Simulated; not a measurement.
Run this with the DFT code, driven from Python and show what comes out.

The script, `plan_hfmg14co.py`:
```python
"""What the engine would do for HfMg14Co, without solving."""

import dft as az

structure = (
    az.Lattice.from_parameters(6.29518, 6.29518, 10.017632, alpha=90.0, beta=90.0, gamma=120.0)
    .atom("Mg", [0.99576615, 0.49788308, 0.0])
    .atom("Mg", [0.00912144, 0.50456072, 0.5])
    .atom("Mg", [0.50211692, 0.00423385, 0.0])
    .atom("Mg", [0.49543928, 0.99087856, 0.5])
    .atom("Mg", [0.50211692, 0.49788308, 0.0])
    .atom("Mg", [0.49543928, 0.50456072, 0.5])
    .atom("Mg", [0.15949016, 0.84050984, 0.23843332])
    .atom("Mg", [0.15949016, 0.84050984, 0.76156668])
    .atom("Mg", [0.15949016, 0.31898032, 0.23843332])
    .atom("Mg", [0.15949016, 0.31898032, 0.76156668])
    .atom("Mg", [0.68101968, 0.84050984, 0.23843332])
    .atom("Mg", [0.68101968, 0.84050984, 0.76156668])
    .atom("Mg", [2 / 3, 1 / 3, 0.25713832])
    .atom("Mg", [2 / 3, 1 / 3, 0.74286168])
    .atom("Hf", [0.0, 0.0, 0.5])
    .atom("Co", [0.0, 0.0, 0.0])
    .moments(Co=3.2)
)

calculation = (
    structure.calculation()
    .functional(az.Functional.R2SCAN)
    .kpoints(5, 5, 3)
    .occupations(az.OccupationsMethod.FERMI_DIRAC)
    .spin("collinear")
)
session = calculation.session()
print("features:", ", ".join(session.active_features))
print("SCF threshold (eV):", session.dr2_threshold)
planned = session.plan(dry_run=True)
told = planned.describe()
for name in ("ecut_ev", "ecutrho_ev", "n_bands", "nominal_top_band", "n_pw_range", "fft_dense", "fft_smooth", "n_sym_ops", "cell_volume_ang3"):
    print(f"{name:18s} {told[name]}")
print("irreducible k-points and weights")
for k, weight in zip(told.kpoints_frac, told.kweights):
    print(f"  {k[0]:8.4f} {k[1]:8.4f} {k[2]:8.4f}  {weight:.5f}")
```

Output of `python plan_hfmg14co.py`:
```text
DeckWarning: basis.ecutwfc = 500 eV, auto-derived from the records' recommended cutoffs: set by Mg (their level for a meta-GGA)
DeckWarning: where an SCF of this run starts from atoms to list the orders of its open shells, Co (site 15, from 0) starts with 3.00 μB on its 3d shell, in the place of the 3.20 μB that the deck gives it: its open shells can hold no more by Hund's first rule. To start from spheres of the given moment, type scf.initial_density.shell_occupations: []
features: FinerXcGrid, AnyPaw, Paw, Mgga, R2scan, FractionalOccupations, CollinearSpin
SCF threshold (eV): 1e-07
ecut_ev            500.0
ecutrho_ev         2000.0
n_bands            112
nominal_top_band   92
n_pw_range         [8698, 8773]
fft_dense          [48, 48, 75]
fft_smooth         [45, 45, 75]
n_sym_ops          12
cell_volume_ang3   343.80485917520326
irreducible k-points and weights
    0.0000   0.0000   0.0000  0.01333
    0.0000   0.0000   0.3333  0.02667
    0.0000   0.2000   0.0000  0.08000
    0.0000   0.2000   0.3333  0.16000
    0.0000   0.4000   0.0000  0.08000
    0.0000   0.4000   0.3333  0.16000
    0.2000   0.2000   0.0000  0.08000
    0.2000   0.2000   0.3333  0.16000
    0.2000   0.4000   0.0000  0.08000
    0.2000   0.4000   0.3333  0.16000
```
(Warnings from the package without file and line.)

The structure comes from a database and needn't be a stable phase.

The run behind this (16 atoms in its input) took 1 s of wall time on one thread of Arm Neoverse V2. The host was shared, so the time is rough. The program was a development build.
